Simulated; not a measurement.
# TmTaSe4: a trial structure relaxed, part 2 of 2

The task: take a trial cell of TmTaSe4 to zero force and stress.

DFT PBE, scalar-relativistic, plane waves, PAW; 4f electrons in the core of a trivalent norm-conserving potential.

## 5. Final relaxation

The end of the coarse run is made exact in the group found at a tolerance of 0.06 Å and reduced to its primitive cell.

Input file input.yaml:

```yaml
crystal:
  lattice:
    - [0.0, 4.0131902126, 4.0131902126]
    - [4.0131902126, 0.0, 4.0131902126]
    - [4.0131902126, 4.0131902126, 0.0]
  atoms:
    - { symbol: Tm, position: [0.0, 0.0, 0.0], spin: 0.19 }
    - { symbol: Ta, position: [0.25, 0.25, 0.25], spin: 1.43 }
    - { symbol: Se, position: [0.6241844363, 0.6241844363, 0.1274466911] }
    - { symbol: Se, position: [0.6241844363, 0.1274466911, 0.6241844363] }
    - { symbol: Se, position: [0.1274466911, 0.6241844363, 0.6241844363] }
    - { symbol: Se, position: [0.6241844363, 0.6241844363, 0.6241844363] }
basis:
  ecutwfc: 690
kpoints:
  mp_grid: { grid: [8, 8, 8] }
hamiltonian:
  xc: pbe
  pseudopotentials:
    kind: paw
    paw: { Tm: "pseudopotentials/pbe/nc/lanthanide_3plus/Tm.nc.paw" }
scf:
  occupations: { method: gaussian, width: 0.1 }
output:
  forces: true
  stress: true
  eigenvalues: true
  populations: true
magnetization:
  spin_polarized: true
relax:
  adjacent_minimum: "off"
  f_tol: 0.01
  max_steps: 80
  cell: { stress_tol: 0.05 }
```

Launch:

```
$ dft run input.yaml --threads 1 --pin off --max-ram 2560MiB --backend cpu --events-out ev --progress --plain --runs-dir out
```

Standard output:

```text
Warning: RAYON_NUM_THREADS=1 ignored (pool sized by the plan → 1); use --threads N
Tm: read from a norm-conserving record beside PAW files; such a site has no one-centre terms, and under a hybrid no exact exchange with its core (scaled_semilocal), whatever hamiltonian.pseudopotentials.frozen_core_exchange says
Engine: dft, aarch64-unknown-linux-gnu
Pseudopotentials: kind: paw
Pseudopotential: Tm, nc, valence charge 11, recommended cutoff 680.284656 eV (normal), <dir>
Pseudopotential: Ta, paw, valence charge 13, recommended cutoff 420 eV (normal), Ta.paw
Pseudopotential: Se, paw, valence charge 16, recommended cutoff 420 eV (normal), Se.paw
Functional definition: PBE
  parameter kappa = 0.804
  parameter beta = 0.06672455060314922
  exchange = pbe_x(kappa = kappa, mu = beta*pi^2/3)
  correlation = pbe_c(beta = beta)
Crystal: 6 atoms, lattice volume = 129.270 Å³
Basis set: ecut = 690 eV, 5209 PW (Γ), exchange–correlation on 100×100×100 points (8 copies of the dense FFT grid, shifted against one another)
Bands: 54, of which v1, the nominal top of the filled ones, is band 44 counted from 1 (43 counted from 0)
Symmetry: 24 space group operations
Space group: F-43m (ITA 216), of the structure as read, at distance tolerance 5.1e-5 Å
Magnetic group: BNS 216.74 (UNI 1576), of the structure as read, at distance tolerance 5.1e-5 Å
k-points: 29 of 512 (time reversal used)
Non-local potential: Tm, projectors of the file, l = 0: 2, l = 1: 2, l = 2: 2, l = 3: 1
Non-local potential: Ta, projectors of the file, l = 0: 3, l = 1: 2, l = 2: 2, l = 3: 1
Non-local potential: Se, projectors of the file, l = 0: 2, l = 1: 2, l = 2: 3, l = 3: 1
PAW form: soft (Blöchl's): semilocal exchange-correlation on the pseudo side does not see the compensation charge
PAW one-centre angular grid: Ta, 590 points (default); XC on 64 Gauss nodes
PAW one-centre angular grid: Se, 590 points (default); XC on 64 Gauss nodes
Initial density: superposition of atomic densities (chi_scale 0.1, normalization cell, long waves kept (reshape's long-wave potential 0.00 eV rms))
Starting moments: Σ|m| = 1.62 μB on 2 of 6 sites
Initial wavefunctions: pseudopotential atomic-orbital guess
Functional: x = pbe(κ = 0.804, μ = 0.2195149727645171), c = pbe(β = 0.06672455060314922)
SCF iter   1: F=—  HF=-33059.714369 eV  |F-HF|=—  |Δ(HF+E_count)|=         —  Δρ=4.96e-2 (↑4.45e-2 ↓4.96e-2)  dr2=4.30e1  dr2_m=2.60e-2  M=1.052 μB ∫|m|=1.216 μB  β_m=0.30  ethr=3.10e-3  ⟨swp⟩=5.5  Hψ=9787  notcnv=0
Mixer restart at iter 1: flushing history
preconditioner: auto → Kerker (q_TF=auto, 2.559 Å⁻¹)  [metal: Δε(μ)=0.001 eV  Ē_g=6.958 eV  σ=0.100 eV  W_gap=0.01  n_scr=26 (ndim 8)  ℏωp=18.5 eV  f_vac=0.000  D(μ)=5.98/eV (n_scr^D=58)]
spin=Collinear: Kerker preconditioning applied to the charge; magnetization (m = ρ↑ − ρ↓) channel mixes plain (no charge-response kernel on spin).
SCF iter   2: F=—  HF=-33056.270539 eV  |F-HF|=—  |Δ(HF+E_count)|=    3.44e0  Δρ=3.27e-2 (↑2.90e-2 ↓3.27e-2)  dr2=1.95e1  dr2_m=1.13e-2  M=1.179 μB ∫|m|=1.251 μB  β_m=0.57  ethr=3.10e-3  ⟨swp⟩=2.8  Hψ=4546  notcnv=0  defer=140
SCF iter   3: F=—  HF=-33052.456431 eV  |F-HF|=—  |Δ(HF+E_count)|=    3.81e0  Δρ=7.77e-3 (↑7.77e-3 ↓6.40e-3)  dr2=3.47e-1  dr2_m=3.92e-3  M=1.470 μB ∫|m|=1.509 μB  β_m=0.58  ethr=3.10e-3  ⟨swp⟩=3.3  Hψ=6819  notcnv=0  defer=147
SCF iter   4: F=—  HF=-33052.773961 eV  |F-HF|=—  |Δ(HF+E_count)|=   3.18e-1  Δρ=6.13e-3 (↑6.13e-3 ↓5.22e-3)  dr2=2.48e-1  dr2_m=3.20e-3  M=1.547 μB ∫|m|=1.587 μB  β_m=0.79  ethr=3.95e-4  ⟨swp⟩=2.3  Hψ=4156  notcnv=0  defer=130
SCF iter   5: F=—  HF=-33052.972951 eV  |F-HF|=—  |Δ(HF+E_count)|=         —  Δρ=1.68e-3 (↑1.68e-3 ↓1.49e-3)  dr2=1.82e-2  dr2_m=4.78e-4  M=1.613 μB ∫|m|=1.657 μB  β_m=0.79  ethr=2.82e-4  ⟨swp⟩=2.9  Hψ=5127  notcnv=0  defer=130
Mixer restart at iter 5: flushing history
SCF iter   6: F=—  HF=-33052.968468 eV  |F-HF|=—  |Δ(HF+E_count)|=   4.48e-3  Δρ=1.36e-3 (↑9.78e-4 ↓1.36e-3)  dr2=2.90e-3  dr2_m=1.08e-3  M=1.705 μB ∫|m|=1.754 μB  β_m=0.70  ethr=2.07e-5  ⟨swp⟩=2.1  Hψ=6003  notcnv=0  defer=127
SCF iter   7: F=—  HF=-33052.966952 eV  |F-HF|=—  |Δ(HF+E_count)|=   1.52e-3  Δρ=9.66e-4 (↑8.51e-4 ↓9.66e-4)  dr2=4.74e-4  dr2_m=8.58e-4  M=1.751 μB ∫|m|=1.804 μB  β_m=0.85  ethr=3.30e-6  ⟨swp⟩=2.0  Hψ=5577  notcnv=0  defer=128
SCF iter   8: F=—  HF=-33052.968562 eV  |F-HF|=—  |Δ(HF+E_count)|=   1.61e-3  Δρ=8.02e-4 (↑8.02e-4 ↓7.73e-4)  dr2=2.58e-4  dr2_m=6.94e-4  M=1.856 μB ∫|m|=1.917 μB  β_m=0.64  ethr=5.38e-7  ⟨swp⟩=2.0  Hψ=5323  notcnv=0  defer=128
SCF iter   9: F=—  HF=-33052.969876 eV  |F-HF|=—  |Δ(HF+E_count)|=   1.31e-3  Δρ=6.20e-4 (↑4.30e-4 ↓6.20e-4)  dr2=3.03e-4  dr2_m=3.03e-4  M=1.970 μB ∫|m|=2.040 μB  β_m=0.95  ethr=2.93e-7  ⟨swp⟩=2.4  Hψ=5893  notcnv=0  defer=125
SCF iter  10: F=—  HF=-33052.970984 eV  |F-HF|=—  |Δ(HF+E_count)|=   1.11e-3  Δρ=1.73e-4 (↑1.40e-4 ↓1.73e-4)  dr2=4.24e-4  dr2_m=3.53e-6  M=2.140 μB ∫|m|=2.228 μB  β_m=0.98  ethr=2.93e-7  ⟨swp⟩=3.0  Hψ=6194  notcnv=0  defer=126
SCF iter  11: F=—  HF=-33052.970877 eV  |F-HF|=—  |Δ(HF+E_count)|=   1.06e-4  Δρ=2.01e-4 (↑2.01e-4 ↓1.52e-4)  dr2=2.54e-5  dr2_m=3.47e-5  M=2.117 μB ∫|m|=2.203 μB  β_m=0.99  ethr=2.93e-7  ⟨swp⟩=2.0  Hψ=4139  notcnv=0  defer=126
SCF iter  12: F=—  HF=-33052.970939 eV  |F-HF|=—  |Δ(HF+E_count)|=   6.16e-5  Δρ=1.93e-5 (↑1.23e-5 ↓1.93e-5)  dr2=5.54e-7  dr2_m=2.22e-7  M=2.162 μB ∫|m|=2.254 μB  β_m=0.99  ethr=2.88e-8  ⟨swp⟩=3.0  Hψ=6081  notcnv=0  defer=126
SCF iter  13: F=—  HF=-33052.970939 eV  |F-HF|=—  |Δ(HF+E_count)|=   7.07e-8  Δρ=3.86e-6 (↑2.52e-6 ↓3.86e-6)  dr2=6.29e-8  dr2_m=2.87e-9  M=2.160 μB ∫|m|=2.252 μB  β_m=0.99  ethr=6.30e-10  ⟨swp⟩=2.0  Hψ=5709  notcnv=0  defer=126
SCF iter  14: F=—  HF=-33052.970939 eV  |F-HF|=—  |Δ(HF+E_count)|=   9.57e-9  Δρ=3.55e-6 (↑3.55e-6 ↓1.24e-6)  dr2=7.45e-8  dr2_m=3.51e-9  M=2.161 μB ∫|m|=2.253 μB  β_m=1.00  ethr=7.14e-11  ⟨swp⟩=8.0  Hψ=13180  notcnv=0
SCF iter  15: F=-33052.970939 eV  HF=-33052.970939 eV  |F-HF|=5.88e-9  |Δ(HF+E_count)|=  9.24e-10  Δρ=1.13e-6 (↑1.13e-6 ↓3.44e-7)  dr2=6.86e-9  dr2_m=3.81e-10  M=2.161 μB ∫|m|=2.252 μB  ethr=7.14e-11  ⟨swp⟩=3.0  Hψ=6892  notcnv=0
SCF 1 converged in 15 iterations: F = -33052.970939 eV  dr2 = 6.86e-9
relax step   1: F+E_penalty+E_count = -33052.97093888 eV  Δ(F+E_penalty+E_count) = +0.000e0 eV  max|allowed force component| = 3.008e-2 eV/Å  Δτ_max = 0.0000 Å  P = -0.676 GPa  Ω = 129.270 Å³  (15 SCF iters, dr2 threshold 1.00e-7 eV, accepted)
[... 19 lines left out ...]
relax step   2: F+E_penalty+E_count = -33052.97439313 eV  Δ(F+E_penalty+E_count) = -3.454e-3 eV  max|allowed force component| = 3.900e-2 eV/Å  Δτ_max = 0.0061 Å  P = +0.233 GPa  Ω = 127.359 Å³  energy of the carried Pulay correction = +9.159e-4 eV  (10 SCF iters, dr2 threshold 6.00e-7 eV, accepted)
[... 16 lines left out ...]
relax step   3: F+E_penalty+E_count = -33052.97497205 eV  Δ(F+E_penalty+E_count) = -5.789e-4 eV  max|allowed force component| = 1.539e-3 eV/Å  Δτ_max = 0.0035 Å  P = -0.012 GPa  Ω = 127.841 Å³  energy of the carried Pulay correction = +6.836e-4 eV  (10 SCF iters, dr2 threshold 1.35e-7 eV, accepted)
[... 12 lines left out ...]
relax step   4: F+E_penalty+E_count = -33052.97431423 eV  Δ(F+E_penalty+E_count) = +6.578e-4 eV  max|allowed force component| = 1.542e-3 eV/Å  Δτ_max = 0.0000 Å  P = -0.020 GPa  Ω = 127.841 Å³  stress off target by 1.99e-2 GPa  SCF on the basis re-selected at this cell (its energy is not comparable with the rows above)  (7 SCF iters)
basis re-selected at this cell: Δ(F+E_penalty+E_count) = +6.578e-4 eV, ΔP = -0.008 GPa vs the last step (what re-selecting the basis moved, of the pressure what is left beyond the Pulay correction that the steps carried, after the strain that the cell walked since its last selection, with what the two solves' SCF thresholds leave and, on support functions, any second-order correction that the steps lacked; it is no measure of the basis error at this ecutwfc). This SCF's stress stands 1.99e-2 GPa from its target on what of the cell is left free (relax.cell.stress_tol is 5.00e-2 GPa) and its largest allowed force component is 1.54e-3 eV/Å (relax.f_tol is 1.00e-2 eV/Å): within both
SCF converged after 7 iterations
Magnetization: 2.0244 μB (45.0122 up, 42.9878 down)
Absolute magnetization: 2.1065 μB (∫|ρ↑−ρ↓|, with the PAW one-centre terms)
Spin contamination: 0.0716 ħ² per cell (⟨S²⟩ above its minimum at these occupations)
Per-site moments (μB) at R_I (Å): [(0.15793863923736162, 1.3681695349929384), (1.2584222381584813, 1.3669243677916474), (0.012370030887278895, 1.1604037200585093), (0.012370030887278486, 1.1604037200585093), (0.01237003088727895, 1.1604037200585093), (0.012370030887278945, 1.1604037200585093)]
Free energy (F): -33052.974314 eV
Harris-Foulkes:  -33052.974314 eV  (|F-HF|=7.28e-12)
Internal energy: -33052.944748 eV  (E = F + TS)
E sigma→0 (E₀):  -33052.959531 eV
Entropy (-TS):   -0.029566 eV (-4.928 meV/atom)
Fermi energy:    13.072640 eV
--- Per-component energies (eV) ---
  E_band       = -1613.088531
  E_kinetic    = 1143.993596
  E_local      = -10220.936885  (includes V_loc(G=0)·N_el)
  E_nonlocal   = -2379.829119
  E_hartree    = 4945.880747
  E_xc         = -950.090759
  E_vxc        = -804.802212  (∫ρ·V_xc dr)
  E_paw        = -16044.431618  (= ΣΔE_a)
  E_vpaw       = 756.724914  (= ΣTr[D̂ρ^β])
  E_aug_tail   = -0.000243  (compensation charges beyond the density's cutoff)
  E_ewald      = -9547.530467
  E_smearing   = -0.029566  (= −TS)
  E_closure    = 0.000000  (closes the sum)
  Σ components = -33052.974314   (vs F -33052.974314, Δ=0.00e0)
--- Forces (eV/Å), atoms counted from 1 ---
  atom   1  Tm     0.00000000    -0.00000000    -0.00000000
  atom   2  Ta    -0.00000000     0.00000000     0.00000000
  atom   3  Se     0.00154200     0.00154200    -0.00154200
  atom   4  Se     0.00154200    -0.00154200     0.00154200
  atom   5  Se    -0.00154200     0.00154200     0.00154200
  atom   6  Se    -0.00154200    -0.00154200    -0.00154200
  max |Σ_I F_I| component: 4.40e-17 eV/Å
--- Stress (GPa, compression-positive) ---
       -0.019877       0.000000       0.000000
        0.000000      -0.019877      -0.000000
        0.000000       0.000000      -0.019877
  P = ⅓ Tr σ = -0.0199 GPa (-0.199 kbar)
--- Band table (eV; the first three rows and the last of 58) ---
  k-point 0 ↑: bands = ["-56.0666", "-40.3821", "-35.8822", "-35.8653", "-35.8653", "-35.8653", "-35.8542", "-35.8542", "-35.8468", "-35.8468", "-35.8468", "-35.8303", "-35.8303", "-35.8303", "-35.7823", "-35.7823", "-35.7823", "-35.7798", "-35.7798", "-35.7754", "-35.7754", "-35.7754", "-22.5813", "-22.5813", "-22.5813", "-13.1342", "-13.1342", "-13.1342", "-3.5971", "0.3193", "0.3193", "0.3193", "4.4981", "6.6879", "6.6879", "6.6879", "7.6622", "7.6622", "10.1405", "12.5023", "12.5023", "12.5023", "13.8328", "13.8328", "13.8328", "14.2167", "14.2167", "14.7566", "14.7566", "14.7566", "15.6097", "15.6097", "15.6097", "16.8126"]
[... 3 lines left out ...]
--- Relaxed structure (3 steps of the walk, 3 accepted, 1 SCFs on fresh bases) ---
  F+E_penalty+E_count = -33052.97431423 eV   max|allowed force component| = 1.542e-3 eV/Å   (the final SCF, on the basis selected at the relaxed cell)
  cell:  # Å, volume = 127.8414 Å³
    - [3.0572232197373513e-34, 3.99834717803802, 3.99834717803802]
    - [3.99834717803802, -3.261038101053177e-33, 3.99834717803802]
    - [3.99834717803802, 3.99834717803802, -4.3820199482902076e-33]
  atoms:
    - { symbol: Tm, position: [-8.104790316802134e-20, 2.701596772267445e-20, 6.303725801957261e-20] }
    - { symbol: Ta, position: [0.25, 0.25, 0.25] }
    - { symbol: Se, position: [0.6243740192044993, 0.6243740192044993, 0.12687794238650196] }
    - { symbol: Se, position: [0.6243740192044993, 0.12687794238650196, 0.6243740192044993] }
    - { symbol: Se, position: [0.12687794238650196, 0.6243740192044993, 0.6243740192044993] }
    - { symbol: Se, position: [0.6243740192044993, 0.6243740192044993, 0.6243740192044993] }
--- Löwdin populations: 6 sites ---
  site symbol       q [e]    m [muB]
     0     Tm     10.7877     0.2809
     1     Ta     12.7085     1.6184
     2     Se     16.0058     0.0096
     3     Se     16.0058     0.0096
     4     Se     16.0058     0.0096
     5     Se     16.0058     0.0096
  spilling = 0.005459 (of n_electrons = 88.000000)
```

It took 8.1 min on 1 thread of Arm Neoverse V1, shared host; peak memory 0.92 GiB.

Step by step:

| step | E - E(step 1) (eV/cell) | largest force component (eV/Å) | pressure (GPa) | volume (Å³) |
| --- | --- | --- | --- | --- |
| 1 | 0.0000 | 0.0301 | -0.68 | 129.27 |
| 2 | -0.0035 | 0.0390 | 0.23 | 127.36 |
| 3 | -0.0040 | 0.0015 | -0.01 | 127.84 |
| 4 | -0.0034 | 0.0015 | -0.02 | 127.84 |

Step 1 is the start. Step 4 repeats the geometry before it on a plane-wave basis chosen anew for that cell, so its energy need not be comparable with the rows above.

Lengths and angles in the start's conventional setting:

|  | before | after | change |
| --- | --- | --- | --- |
| a (Å) | 8.026 | 7.997 | -0.4 % |
| b (Å) | 8.026 | 7.997 | -0.4 % |
| c (Å) | 8.026 | 7.997 | -0.4 % |
| volume (Å³/atom) | 21.55 | 21.31 | -1.1 % |
| shortest distance (Å) | 2.819 | 2.813 | -0.2 % |
| space group (0.01 Å) | F-43m | F-43m | same |

The run keeps the 24 symmetry operations of the start, so it could not have lowered the symmetry.

Site by site:

| atom | moment in the atom's sphere (μB) | Löwdin electrons |
| --- | --- | --- |
| Tm1 | 0.16 | 10.79 |
| Ta2 | 1.26 | 12.71 |
| Se3 | 0.01 | 16.01 |
| Se4 | 0.01 | 16.01 |
| Se5 | 0.01 | 16.01 |
| Se6 | 0.01 | 16.01 |

The Löwdin counts miss 0.48 of the 88 electrons, which the atomic orbitals do not span, so they are no charges.

## 6. Outcome

This closing draws on all 2 parts. Changes of volume or cell count from the first structure of part 1.

| quantity | value |
| --- | --- |
| symmetry at the end (tolerance 0.05 Å) | space group F-43m (No. 216) |
| conventional cell | a = 7.997 Å, b = 7.997 Å, c = 7.997 Å, α = 90.00°, β = 90.00°, γ = 90.00° |
| volume | 21.31 Å³/atom |
| energy over the elements | +0.58 eV/atom |
| gap on the mesh | none (metal) |
| total moment | 2.02 μB/cell |

In words: The space group F-43m (No. 216) is kept, and the volume per atom shrinks by 22.9 % from the first guess. With a positive formation energy it can't be a ground state. No finished test with a distortion of lower symmetry is shown, so the end may be a saddle point. Spin-orbit coupling is left out for Ta, Tm. The lanthanide's 4f electrons sit in the core of its potential, so it is trivalent by construction and shows no f bands or moments. Other magnetic orders were not searched.

